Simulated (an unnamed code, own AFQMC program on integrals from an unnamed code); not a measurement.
**GeH2O (singlet): quantum Monte Carlo beside coupled cluster at scale of all distances = 0.864, cc-pVDZ**

How near does AFQMC come to the top of the ladder for GeH2O (singlet)?

Program: unnamed code, Gaussian basis, and an in-house AFQMC program on its integrals; all values are calculated. Level of theory: cc-pVDZ, frozen cores. These are calculated values, not measurements.

Plan: PBE (unrestricted); r2SCAN (unrestricted); PBE0 (unrestricted); B3LYP (unrestricted); wB97M-V (unrestricted); B2PLYP (unrestricted); CCSD(T) on RHF; CCSDT(Q) on RHF; Phaseless AFQMC, CISD trial on RHF; Phaseless AFQMC, single-determinant trial on RHF; Free-projection AFQMC, CISD trial on RHF; UHF.

12 further runs of the same task are left out: 2 for a known fault of the program, 10 that didn't finish.

### Step 1. The system

The geometry derives from a PBE0/def2-TZVP stationary point (not a proven minimum). All distances are scaled together. No spin-orbit coupling is included. The filled d shell of Ge may be among the frozen orbitals whatever the setting's name suggests; the logs give the count.

4 atoms, charge 0, spin multiplicity 1.

Atoms are counted from 1 here; the program's logs count them from 0.

Bond lengths: Ge1–O2 1.410 Å, Ge1–H3 1.332 Å, Ge1–H4 1.332 Å. Angles: O2–Ge1–H3 123.4°, O2–Ge1–H4 123.4°, H3–Ge1–H4 113.2°.

As a file:

```xyz
4
GeH2O
Ge    0.00000    0.00000    0.23258
O     0.00000    0.00000   -1.17771
H     0.00000    1.11163    0.96622
H     0.00000   -1.11163    0.96622
```

### Step 2. PBE (unrestricted)

in.yaml

```yaml
crystal:
  periodic: [false, false, false]
  atoms:
    - {symbol: Ge, position_ang: [0.000000, 0.000000, 0.232583]}
    - {symbol: O, position_ang: [0.000000, 0.000000, -1.177707]}
    - {symbol: H, position_ang: [0.000000, 1.111627, 0.966218]}
    - {symbol: H, position_ang: [0.000000, -1.111627, 0.966218]}
basis:
  gaussian: {orbitals: cc-pVDZ}
magnetization: {spin_polarized: true, initial_magnetization: 0}
hamiltonian: {xc: {name: PBE}}
output: {orbitals: {seedname: orbitals}}
```

Launch:

```
dft run in.yaml --threads 1 --pin off --events-out ev --progress --plain --max-ram 1382MiB
```

The log of the run:

```text
Functional definition: PBE
  name "PBE"
  cite "Perdew, Burke & Ernzerhof, Phys. Rev. Lett. 77, 3865 (1996) doi:10.1103/PhysRevLett.77.3865"
  parent pbe
  parameter kappa = 0.804
  parameter beta = 0.06672455060314922
  exchange = pbe_x(kappa = kappa, mu = beta*pi^2/3)
  correlation = pbe_c(beta = beta)
626 factors; their error is unknown
mean field evaluation 1: about -58571.9344 eV, gradient 5.0e1 eV
mean field evaluation 2: about -58461.8754 eV, gradient 1.4e2 eV
mean field evaluation 4: about -58581.1701 eV, gradient 6.7e0 eV
mean field evaluation 8: about -58581.3872 eV, gradient 8.5e-2 eV
mean field -58581.38728204 eV, -2152.8262747245 hartree, gradient 5.0e-6 eV, S^2 0.000000; 0 other end points of the search recorded, 0 dependent functions left out
reference -58581.38730881 eV, -2152.8262757084 hartree; 21, 21 occupied and 30, 30 virtual orbitals, 626 factors
Total energy: -58581.38730881 eV, -2152.8262757084 hartree
```

Run time: 0.87 s. Hardware: 1 thread of Intel Xeon Platinum 8488C (Sapphire Rapids), shared host.

From the report: ⟨S²⟩ of the determinant 0.000 (pure singlet: 0.00).

### Step 3. r2SCAN (unrestricted)

in.yaml: that of step 2 with these lines changed.

```diff
@@ -10,3 +10,2 @@
 magnetization: {spin_polarized: true, initial_magnetization: 0}
-hamiltonian: {xc: {name: PBE}}
-output: {orbitals: {seedname: orbitals}}
+hamiltonian: {xc: {name: r2SCAN}}
```

The command is unchanged.

The log of the run:

```text
Functional definition: r2SCAN
  name "r2SCAN"
  cite "Furness, Kaplan, Ning, Perdew & Sun, J. Phys. Chem. Lett. 11, 8208 (2020) doi:10.1021/acs.jpclett.0c02405"
  cite "Furness, Kaplan, Ning, Perdew & Sun, J. Phys. Chem. Lett. 11, 9248 (2020) doi:10.1021/acs.jpclett.0c03077"
  parent r2scan
  parameter k0 = 0.174
  parameter k1 = 0.065
  parameter a1 = 4.9479
  exchange = r2scan_x(k0 = k0, k1 = k1, a1 = a1)
  correlation = r2scan_c
626 factors; their error is unknown
mean field evaluation 1: about -58582.9461 eV, gradient 4.6e1 eV
mean field evaluation 2: about -58508.1325 eV, gradient 1.3e2 eV
mean field evaluation 4: about -58590.9454 eV, gradient 4.3e0 eV
mean field evaluation 8: about -58591.0359 eV, gradient 3.7e-2 eV
mean field -58591.01998049 eV, -2153.1802698631 hartree, gradient 8.1e-5 eV, S^2 0.000000; 0 other end points of the search recorded, 0 dependent functions left out
reference -58591.01998930 eV, -2153.1802701869 hartree; 21, 21 occupied and 30, 30 virtual orbitals, 626 factors
Total energy: -58591.01998930 eV, -2153.1802701869 hartree
```

It took 2 s on 1 thread of Intel Xeon Platinum 8488C (Sapphire Rapids), shared host.

From the report: ⟨S²⟩ of the determinant 0.000 (pure singlet: 0.00).

### Step 4. PBE0 (unrestricted)

in.yaml: that of step 3 with these lines changed.

```diff
@@ -10,2 +10,3 @@
 magnetization: {spin_polarized: true, initial_magnetization: 0}
-hamiltonian: {xc: {name: r2SCAN}}
+hamiltonian: {xc: {name: PBE0}}
+output: {orbitals: {seedname: orbitals}}
```

The command is unchanged.

The log of the run:

```text
Functional definition: PBE0
  name "PBE0"
  cite "Adamo & Barone, J. Chem. Phys. 110, 6158 (1999) doi:10.1063/1.478522"
  cite "Perdew, Burke & Ernzerhof, Phys. Rev. Lett. 77, 3865 (1996) doi:10.1103/PhysRevLett.77.3865"
  parent pbe
  parameter a = 0.25
  parameter kappa = 0.804
  parameter beta = 0.06672455060314922
  exchange = (1 - a)*pbe_x(kappa = kappa, mu = beta*pi^2/3) + a*exact_x
  correlation = pbe_c(beta = beta)
545 factors; integrals over basis functions are off by at most 7.1e-4 eV
mean field evaluation 1: about -58575.7715 eV, gradient 4.4e1 eV
mean field evaluation 2: about -58532.6230 eV, gradient 1.0e2 eV
mean field evaluation 4: about -58582.8859 eV, gradient 1.7e0 eV
mean field evaluation 8: about -58582.9308 eV, gradient 1.3e-1 eV
mean field evaluation 16: about -58582.9309 eV, gradient 3.2e-5 eV
mean field -58582.93091949 eV, -2152.8830023547 hartree, gradient 3.2e-5 eV, S^2 0.000000; 0 other end points of the search recorded, 0 dependent functions left out
reference -58582.93093966 eV, -2152.8830030957 hartree; 21, 21 occupied and 30, 30 virtual orbitals, 545 factors
Total energy: -58582.93093966 eV, -2152.8830030957 hartree
```

It took 1.6 s on 1 thread of Intel Xeon Platinum 8488C (Sapphire Rapids), shared host.

From the report: ⟨S²⟩ of the determinant 0.000 (pure singlet: 0.00).

### Step 5. B3LYP (unrestricted)

in.yaml: that of step 4 with these lines changed.

```diff
@@ -10,3 +10,2 @@
 magnetization: {spin_polarized: true, initial_magnetization: 0}
-hamiltonian: {xc: {name: PBE0}}
-output: {orbitals: {seedname: orbitals}}
+hamiltonian: {xc: {name: B3LYP}}
```

The command is unchanged.

The log of the run, cut to the lines that bear on the results:

```text
Functional definition: B3LYP
  name "B3LYP"
  cite "Stephens, Devlin, Chabalowski & Frisch, J. Phys. Chem. 98, 11623 (1994) doi:10.1021/j100096a001"
  cite "Becke, Phys. Rev. A 38, 3098 (1988) doi:10.1103/PhysRevA.38.3098"
  cite "Lee, Yang & Parr, Phys. Rev. B 37, 785 (1988) doi:10.1103/PhysRevB.37.785"
  cite "Vosko, Wilk & Nusair, Can. J. Phys. 58, 1200 (1980) doi:10.1139/p80-159"
[...]
545 factors; integrals over basis functions are off by at most 7.1e-4 eV
[...]
mean field -58593.52871382 eV, -2153.2724641126 hartree, gradient 1.3e-5 eV, S^2 0.000000; 0 other end points of the search recorded, 0 dependent functions left out
reference -58593.52889494 eV, -2153.2724707688 hartree; 21, 21 occupied and 30, 30 virtual orbitals, 545 factors
Total energy: -58593.52889494 eV, -2153.2724707688 hartree
```

Run time: 1.4 s. Hardware: 1 thread of Intel Xeon Platinum 8488C (Sapphire Rapids), shared host.

From the report: ⟨S²⟩ of the determinant 0.000 (pure singlet: 0.00).

### Step 6. wB97M-V (unrestricted)

in.yaml: that of step 5 with these lines changed.

```diff
@@ -10,2 +10,3 @@
 magnetization: {spin_polarized: true, initial_magnetization: 0}
-hamiltonian: {xc: {name: B3LYP}}
+hamiltonian: {xc: {name: wB97M-V}}
+output: {orbitals: {seedname: orbitals}}
```

Same command.

The log of the run, cut to the lines that bear on the results:

```text
Functional definition: wB97M-V
  name "wB97M-V"
  cite "Mardirossian & Head-Gordon, J. Chem. Phys. 144, 214110 (2016) doi:10.1063/1.4952647"
  cite "Becke, J. Chem. Phys. 107, 8554 (1997) doi:10.1063/1.475007"
  cite "Vydrov & Van Voorhis, J. Chem. Phys. 133, 244103 (2010) doi:10.1063/1.3521275"
  # Of w^i u^j: cxij and so on, Table III.
[...]
  gx(w, u) = 1 - cx + cx01*u + cx10*w
  gss(w, u) = css00 + css04*u^4 + css10*w + css20*w^2 + css43*w^4*u^3
  gos(w, u) = cos00 + cos10*w + (cos20 + cos21*u)*w^2 + (cos60 + cos61*u)*w^6
[...]
      + integral(e_c_pw_mod_opposite_spin*gos(b97_w_opposite, b97_u_opposite)) + vv10(b, c)
545 factors; integrals over basis functions are off by at most 7.1e-4 eV
147 factors; integrals over basis functions are off by at most 2.9e-6 eV
[...]
mean field -58588.46054731 eV, -2153.0862124288 hartree, gradient 2.7e-5 eV, S^2 0.000000; 0 other end points of the search recorded, 0 dependent functions left out
reference -58588.46057911 eV, -2153.0862135975 hartree; 21, 21 occupied and 30, 30 virtual orbitals, 545 factors
Total energy: -58588.46057911 eV, -2153.0862135975 hartree
```

It took 5.5 s on 1 thread of Intel Xeon Platinum 8488C (Sapphire Rapids), shared host.

From the report: ⟨S²⟩ of the determinant 0.000 (pure singlet: 0.00).

### Step 7. B2PLYP (unrestricted)

in.yaml: that of step 6 with these lines changed.

```diff
@@ -10,3 +10,3 @@
 magnetization: {spin_polarized: true, initial_magnetization: 0}
-hamiltonian: {xc: {name: wB97M-V}}
-output: {orbitals: {seedname: orbitals}}
+hamiltonian: {xc: {name: B2PLYP}}
+correlation: {electrons: outside_noble_gas}
```

Launched as before.

The log of the run, cut to the lines that bear on the results:

```text
Functional definition: B2PLYP
  name "B2PLYP"
  cite "Grimme, J. Chem. Phys. 124, 034108 (2006) doi:10.1063/1.2148954"
  cite "Becke, Phys. Rev. A 38, 3098 (1988) doi:10.1103/PhysRevA.38.3098"
  cite "Lee, Yang & Parr, Phys. Rev. B 37, 785 (1988) doi:10.1103/PhysRevB.37.785"
[...]
545 factors; integrals over basis functions are off by at most 7.1e-4 eV
[...]
mean field -58576.63746311 eV, -2152.6517220983 hartree, gradient 1.2e-6 eV, S^2 0.000000; 0 other end points of the search recorded, 0 dependent functions left out
15 core orbitals not correlated: weight in the atoms' cores, before any rotation towards them, 0.940 or more for the frozen orbitals, at most 0.056 for the correlated occupied ones
reference -58576.63757880 eV, -2152.6517263500 hartree; 6, 6 occupied and 30, 30 virtual orbitals, 545 factors
second order -9.38034497 eV of doubles, -0.00000000 eV of singles
Total energy: -58579.17027195 eV, -2152.7448011063 hartree
```

It took 1.8 s on 1 thread of Intel Xeon Platinum 8488C (Sapphire Rapids), shared host.

From the report: ⟨S²⟩ of the determinant 0.000 (pure singlet: 0.00).

### Step 8. CCSD(T) on RHF

in.yaml: that of step 7 with these lines changed.

```diff
@@ -9,4 +9,3 @@
   gaussian: {orbitals: cc-pVDZ}
-magnetization: {spin_polarized: true, initial_magnetization: 0}
-hamiltonian: {xc: {name: B2PLYP}}
-correlation: {electrons: outside_noble_gas}
+magnetization: {spin_polarized: false}
+correlation: {method: ccsd_t, electrons: outside_noble_gas, hamiltonian_folder: ham}
```

Same command.

The log of the run, cut to the lines that bear on the results:

```text
Functional definition: HF
  name "HF"
  cite "Fock, Z. Phys. 61, 126 (1930) doi:10.1007/BF01340294"
  parent pbe
[...]
545 factors; integrals over basis functions are off by at most 7.1e-4 eV
[...]
mean field -58536.88030514 eV, -2151.1906734912 hartree, gradient 9.6e-7 eV, S^2 0.000000; 0 other end points of the search recorded, 0 dependent functions left out
15 core orbitals not correlated: weight in the atoms' cores, before any rotation towards them, 0.953 or more for the frozen orbitals, at most 0.044 for the correlated occupied ones
reference -58536.88030514 eV, -2151.1906734912 hartree; 6, 6 occupied and 30, 30 virtual orbitals, 545 factors
second order -7.52637304 eV of doubles, -0.00000000 eV of singles
cycle   1  -7.55716236 eV  change   -3.1e-2 eV  update   9.5e-2
[...]
cycle   9  -7.90217736 eV  change   -3.3e-6 eV  update   1.3e-5
perturbative correction -0.20565154 eV, -0.0075575545 hartree
Total energy: -58544.98813403 eV, -2151.4886307075 hartree
```

Run time: 0.79 s. Hardware: 1 thread of Intel Xeon Platinum 8488C (Sapphire Rapids), shared host.

From the report: correlation -8.1078 eV; T1 0.020; largest double amplitude 0.08.

This run also writes the integrals to the folder ham.

(Part 1 of 2 ends here.)
